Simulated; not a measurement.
# AlAsH+ (triplet): correlated methods under varied settings

Aim: run AlAsH+ (triplet) at one geometry under a spread of methods and options, and see what each costs and gives.

Program: an electronic-structure code, Gaussian basis. Level of theory: the settings change from run to run. These are calculated values, not measurements.

32 further runs of the same task are left out: 15 for a known fault of the program, 6 that didn't finish, 11 set aside as unsound or not needed.

## 1. What is computed

The geometry is a PBE0/def2-TZVP stationary point (not a proven minimum) of the parent state, kept for this charge and spin. No spin-orbit coupling is included. The filled d shell of As may be among the frozen orbitals whatever the setting's name suggests; the logs give the count.

3 atoms, charge 1, spin multiplicity 3.

Atoms are counted from 1 here; the program's logs count them from 0.

Bond lengths: Al1–As2 2.494 Å, Al1–H3 1.616 Å. Angles: As2–Al1–H3 114.3°.

## 2. CASSCF(4,4)/def2-SVP

Contents of in.yaml:

```yaml
crystal:
  periodic: [false, false, false]
  atoms:
    - {symbol: Al, position_ang: [0.000000, -0.117481, 1.805728]}
    - {symbol: As, position_ang: [0.000000, 0.024611, -0.684636]}
    - {symbol: H, position_ang: [0.000000, 1.315495, 2.552431]}
basis:
  gaussian: {orbitals: def2-SVP, fitting: {mean_field: def2-universal-jkfit}}
total_charge: 1
magnetization: {spin_polarized: false, initial_magnetization: 2}
correlation: {active_space: {window: {electrons: 4, orbitals: 4}, states: [{multiplicity: 3, weights: [1, 0.5, 0.5]}]}}
scf: {lower_state_search: light}
```

Command:

```
dft run in.yaml --threads 1 --pin off --events-out ev --progress --plain --max-ram 2393MiB
```

What it wrote:

```text
Functional definition: HF
  name "HF"
  cite "Fock, Z. Phys. 61, 126 (1930) doi:10.1007/BF01340294"
  parent pbe
  exchange = exact_x
  correlation = 0
412 factors; integrals over basis functions are off by at most 4.3e-1 eV
mean field evaluation 1: about -67375.8206 eV, gradient 1.1e1 eV
mean field evaluation 2: about -67376.3419 eV, gradient 6.4e0 eV
mean field evaluation 4: about -67376.5233 eV, gradient 4.4e-1 eV
mean field -67376.52684037 eV, -2476.0416919334 hartree, gradient 1.0e-6 eV, S^2 2.000000; 0 other end points of the search recorded, 0 dependent functions left out
reference -67376.52684037 eV, -2476.0416919334 hartree; 24, 22 occupied and 31, 33 virtual orbitals, 412 factors
state -67377.00693868 eV, -2476.0593352207 hartree
state -67375.09339789 eV, -2475.9890138937 hartree
state -67374.97991895 eV, -2475.9848436198 hartree
Total energy: -67376.02179855 eV, -2476.0231319887 hartree
```

Run time: 0.57 s. Hardware: 1 thread of Intel Xeon 6975P-C, shared host.

From the report: 36 determinants; active occupations (of the averaged states) 1.78, 0.87, 0.78, 0.57.

## 3. MRCISD+Q(4,3)/STO-3G

Contents of in.yaml:

```yaml
crystal:
  periodic: [false, false, false]
  atoms:
    - {symbol: Al, position_ang: [0.000000, -0.117481, 1.805728]}
    - {symbol: As, position_ang: [0.000000, 0.024611, -0.684636]}
    - {symbol: H, position_ang: [0.000000, 1.315495, 2.552431]}
basis:
  gaussian: {orbitals: STO-3G}
total_charge: 1
magnetization: {spin_polarized: false, initial_magnetization: 2}
hamiltonian: {pseudopotentials: {relativity: scalar}}
correlation: {method: fic_mrcisd_q, electrons: all, active_space: {window: {electrons: 4, orbitals: 3}}}
scf: {lower_state_search: light}
```

The command is unchanged.

What it wrote, cut to the lines that bear on the results:

```text
Functional definition: HF
  name "HF"
  cite "Fock, Z. Phys. 61, 126 (1930) doi:10.1007/BF01340294"
  parent pbe
[...]
277 factors; integrals over basis functions are off by at most 2.4e-5 eV
[...]
mean field -67161.27340709 eV, -2468.1312741644 hartree, gradient 6.7e-6 eV, S^2 2.000000; 0 other end points of the search recorded, 0 dependent functions left out
reference -67161.27340709 eV, -2468.1312741644 hartree; 24, 22 occupied and 4, 6 virtual orbitals, 277 factors
state -67161.27340709 eV, -2468.1312741644 hartree
contracted CI cycle   1: correlation 0.00000000 eV, 0.0000000000 hartree, residual 9.02e0 eV
contracted CI cycle   2: correlation -1.72482073 eV, -0.0633859928 hartree, residual 3.31e0 eV
contracted CI cycle   3: correlation -1.92829718 eV, -0.0708636144 hartree, residual 1.30e0 eV
contracted CI cycle   4: correlation -1.97933642 eV, -0.0727392719 hartree, residual 5.48e-1 eV
contracted CI cycle   5: correlation -1.98676453 eV, -0.0730122499 hartree, residual 2.36e-1 eV
contracted CI cycle   6: correlation -1.98771460 eV, -0.0730471644 hartree, residual 1.07e-1 eV
contracted CI cycle   7: correlation -1.98793157 eV, -0.0730551376 hartree, residual 5.33e-2 eV
contracted CI cycle   8: correlation -1.98798409 eV, -0.0730570678 hartree, residual 2.27e-2 eV
contracted CI cycle   9: correlation -1.98799648 eV, -0.0730575233 hartree, residual 1.13e-2 eV
contracted CI cycle  10: correlation -1.98799997 eV, -0.0730576515 hartree, residual 6.82e-3 eV
contracted CI cycle  11: correlation -1.98800088 eV, -0.0730576849 hartree, residual 3.57e-3 eV
contracted CI cycle  12: correlation -1.98800114 eV, -0.0730576944 hartree, residual 1.81e-3 eV
state -67161.27340709 eV, -2468.1312741644 hartree; corrected -67163.50826505 eV, -2468.2134036797 hartree
WARN: 1 active orbitals are nearly empty or full. The corrections depend on them more than the energy does, and are more stable in an active space without them
Total energy: -67163.50826505 eV, -2468.2134036797 hartree
Relativity: scalar
```

It took 0.6 s on 1 thread of Intel Xeon 6975P-C, shared host.

From the report: 4 determinants; active occupations 2.00, 1.00, 1.00. The report marks this result as in doubt.

## 4. HF/cc-pVDZ

Contents of in.yaml:

```yaml
crystal:
  periodic: [false, false, false]
  atoms:
    - {symbol: Al, position_ang: [0.000000, -0.117481, 1.805728]}
    - {symbol: As, position_ang: [0.000000, 0.024611, -0.684636]}
    - {symbol: H, position_ang: [0.000000, 1.315495, 2.552431]}
basis:
  gaussian: {orbitals: cc-pVDZ}
total_charge: 1
magnetization: {spin_polarized: false, initial_magnetization: 2}
hamiltonian: {xc: hf}
output: {orbitals: {seedname: orbitals}}
```

Same command.

What it wrote:

```text
Functional definition: HF
  name "HF"
  cite "Fock, Z. Phys. 61, 126 (1930) doi:10.1007/BF01340294"
  parent pbe
  exchange = exact_x
  correlation = 0
553 factors; integrals over basis functions are off by at most 1.0e-3 eV
mean field evaluation 1: about -67384.8109 eV, gradient 1.0e1 eV
mean field evaluation 2: about -67384.8129 eV, gradient 1.0e1 eV
mean field evaluation 4: about -67385.4759 eV, gradient 1.8e0 eV
mean field evaluation 8: about -67385.5039 eV, gradient 9.9e-4 eV
mean field evaluation 16: about -67383.0312 eV, gradient 1.9e0 eV
mean field -67385.50387254 eV, -2476.3715917808 hartree, gradient 1.8e-5 eV, S^2 2.000000; 1 other end points of the search recorded, 0 dependent functions left out
reference -67385.50387254 eV, -2476.3715917808 hartree; 24, 22 occupied and 26, 28 virtual orbitals, 553 factors
Total energy: -67385.50387254 eV, -2476.3715917808 hartree
```

Wall time 0.66 s (1 thread of Intel Xeon 6975P-C, shared host).

## 5. MP2 on UHF/cc-pVDZ

Edit in.yaml of step 4 so:

```diff
@@ -9,4 +9,3 @@
 total_charge: 1
-magnetization: {spin_polarized: false, initial_magnetization: 2}
-hamiltonian: {xc: hf}
-output: {orbitals: {seedname: orbitals}}
+magnetization: {spin_polarized: true, initial_magnetization: 2}
+correlation: {method: mp2, electrons: all}
```

Launched as before.

What it wrote, cut to the lines that bear on the results:

```text
Functional definition: HF
  name "HF"
  cite "Fock, Z. Phys. 61, 126 (1930) doi:10.1007/BF01340294"
  parent pbe
[...]
553 factors; integrals over basis functions are off by at most 1.0e-3 eV
[...]
mean field -67385.76793561 eV, -2476.3812959195 hartree, gradient 2.0e-6 eV, S^2 2.412203; 10 other end points of the search recorded, 0 dependent functions left out
reference -67385.76793561 eV, -2476.3812959195 hartree; 24, 22 occupied and 26, 28 virtual orbitals, 553 factors
second order -3.59767183 eV of doubles, -0.00000000 eV of singles
Total energy: -67389.36560743 eV, -2476.5135079206 hartree
```

Wall time 3.1 s (1 thread of Intel Xeon 6975P-C, shared host).

From the report: ⟨S²⟩ of the determinant 2.412 (pure triplet: 2.00).

## 6. MRCISD+Q(2,3)/6-31G

Contents of in.yaml:

```yaml
crystal:
  periodic: [false, false, false]
  atoms:
    - {symbol: Al, position_ang: [0.000000, -0.117481, 1.805728]}
    - {symbol: As, position_ang: [0.000000, 0.024611, -0.684636]}
    - {symbol: H, position_ang: [0.000000, 1.315495, 2.552431]}
basis:
  gaussian: {orbitals: 6-31G}
total_charge: 1
magnetization: {spin_polarized: false, initial_magnetization: 2}
hamiltonian: {pseudopotentials: {relativity: none}}
correlation: {method: fic_mrcisd_q, electrons: outside_noble_gas, active_space: {window: {electrons: 2, orbitals: 3}}}
accuracy: high
```

Launched as before.

What it wrote, cut to the lines that bear on the results:

```text
Functional definition: HF
  name "HF"
  cite "Fock, Z. Phys. 61, 126 (1930) doi:10.1007/BF01340294"
  parent pbe
[...]
748 factors; integrals over basis functions are off by at most 4.2e-9 eV
[...]
mean field -67376.07834967 eV, -2476.0252102043 hartree, gradient 7.3e-8 eV, S^2 2.000000; 0 other end points of the search recorded, 0 dependent functions left out
reference -67376.07834967 eV, -2476.0252102043 hartree; 24, 22 occupied and 20, 22 virtual orbitals, 748 factors
state -67376.07834967 eV, -2476.0252102043 hartree
contracted CI cycle   1: correlation 0.00000000 eV, 0.0000000000 hartree, residual 9.09e0 eV
contracted CI cycle   2: correlation -1.99044817 eV, -0.0731476210 hartree, residual 1.89e0 eV
contracted CI cycle   3: correlation -2.13518777 eV, -0.0784667033 hartree, residual 8.16e-1 eV
contracted CI cycle   4: correlation -2.16523166 eV, -0.0795707959 hartree, residual 3.93e-1 eV
[...]
contracted CI cycle  10: correlation -2.17213120 eV, -0.0798243491 hartree, residual 1.80e-3 eV
contracted CI cycle  11: correlation -2.17213131 eV, -0.0798243532 hartree, residual 6.75e-4 eV
contracted CI cycle  12: correlation -2.17213132 eV, -0.0798243537 hartree, residual 2.55e-4 eV
contracted CI cycle  13: correlation -2.17213132 eV, -0.0798243538 hartree, residual 9.44e-5 eV
contracted CI cycle  14: correlation -2.17213132 eV, -0.0798243538 hartree, residual 3.49e-5 eV
contracted CI cycle  15: correlation -2.17213132 eV, -0.0798243538 hartree, residual 1.54e-5 eV
contracted CI cycle  16: correlation -2.17213132 eV, -0.0798243538 hartree, residual 6.39e-6 eV
contracted CI cycle  17: correlation -2.17213132 eV, -0.0798243538 hartree, residual 2.25e-6 eV
state -67376.07834967 eV, -2476.0252102043 hartree; corrected -67378.48605112 eV, -2476.1136916004 hartree
WARN: 1 active orbitals are nearly empty or full. The corrections depend on them more than the energy does, and are more stable in an active space without them
Total energy: -67378.48605112 eV, -2476.1136916004 hartree
```

It took 1.5 s on 1 thread of Intel Xeon 6975P-C, shared host.

From the report: 4 determinants; active occupations 1.00, 1.00, 0.00. The report marks this result as in doubt.

## 7. CCSDT/cc-pVDZ

Contents of in.yaml:

```yaml
crystal:
  periodic: [false, false, false]
  atoms:
    - {symbol: Al, position_ang: [0.000000, -0.117481, 1.805728]}
    - {symbol: As, position_ang: [0.000000, 0.024611, -0.684636]}
    - {symbol: H, position_ang: [0.000000, 1.315495, 2.552431]}
basis:
  gaussian: {orbitals: cc-pVDZ}
total_charge: 1
magnetization: {spin_polarized: true, initial_magnetization: 2}
hamiltonian: {xc: {name: r2SCAN}}
correlation: {method: ccsdt, electrons: outside_noble_gas}
accuracy: high
```

Same command.

What it wrote, cut to the lines that bear on the results:

```text
Functional definition: r2SCAN
  name "r2SCAN"
  cite "Furness, Kaplan, Ning, Perdew & Sun, J. Phys. Chem. Lett. 11, 8208 (2020) doi:10.1021/acs.jpclett.0c02405"
  cite "Furness, Kaplan, Ning, Perdew & Sun, J. Phys. Chem. Lett. 11, 9248 (2020) doi:10.1021/acs.jpclett.0c03077"
  parent r2scan
[...]
974 factors; integrals over basis functions are off by at most 4.5e-9 eV
[...]
mean field -67442.97306761 eV, -2478.4835457457 hartree, gradient 4.9e-8 eV, S^2 2.023116; 4 other end points of the search recorded, 0 dependent functions left out
19 core orbitals not correlated: weight in the atoms' cores, before any rotation towards them, 1.000 or more for the frozen orbitals, at most 0.000 for the correlated occupied ones
reference -67385.15321984 eV, -2476.3587055317 hartree; 5, 3 occupied and 26, 28 virtual orbitals, 974 factors
second order -3.26659988 eV of doubles, -0.19339207 eV of singles
cycle   1  -3.89273539 eV  change   -4.4e-1 eV  update   8.5e-2
[...]
cycle  40  -4.31608202 eV  change   1.4e-10 eV  update  4.6e-10
Total energy: -67389.46930186 eV, -2476.5173186204 hartree
```

Run time: 13 s. Hardware: 1 thread of Intel Xeon 6975P-C, shared host; peak memory 0.27 GiB.

From the report: ⟨S²⟩ of the determinant 2.023 (pure triplet: 2.00); correlation -4.3161 eV; T1 0.026; largest double amplitude 0.10. The orbitals are Kohn-Sham ones, so correlation energy and T1 don't compare with those on Hartree-Fock orbitals.

## 8. All runs side by side

Where basis and cores are those of an earlier UCCSDT(Q)/cc-pVDZ run (-67389.6831 eV), and the state is the same kind, the miss against it is given. † marks a result that the program doubts.

```csv
level,correlated,functions,energy (eV),from UCCSDT(Q) (meV),time
"CASSCF(4,4)/def2-SVP (mean of several states)",,55,-67376.0218,,0.57 s
"MRCISD+Q(4,3)/STO-3G (relativity set) †",all,28,-67163.5083,,0.6 s
HF/cc-pVDZ,,50,-67385.5039,4179.3,0.66 s
MP2 on UHF/cc-pVDZ,all,50,-67389.3656,,3.1 s
"MRCISD+Q(2,3)/6-31G †",outside noble gas,44,-67378.4861,,1.5 s
CCSDT/cc-pVDZ (on r2SCAN orbitals),outside noble gas,50,-67389.4693,213.8,13 s
```

## 9. Results

| quantity | value |
| --- | --- |
| runs | 6 |
| quickest | CASSCF(4,4)/def2-SVP (mean of several states), 0.57 s |
| slowest | CCSDT/cc-pVDZ (on r2SCAN orbitals), 13 s |

In words: Total energies in different bases, with other cores or another treatment of relativity can't be set against each other. CCSDT/cc-pVDZ (on r2SCAN orbitals) took 23 times as long as CASSCF(4,4)/def2-SVP (mean of several states); the jobs differ in more than the method. Hartree-Fock, CASSCF and CASCI lack dynamic correlation by design. Cores frozen from Kohn-Sham orbitals shift the total energy.
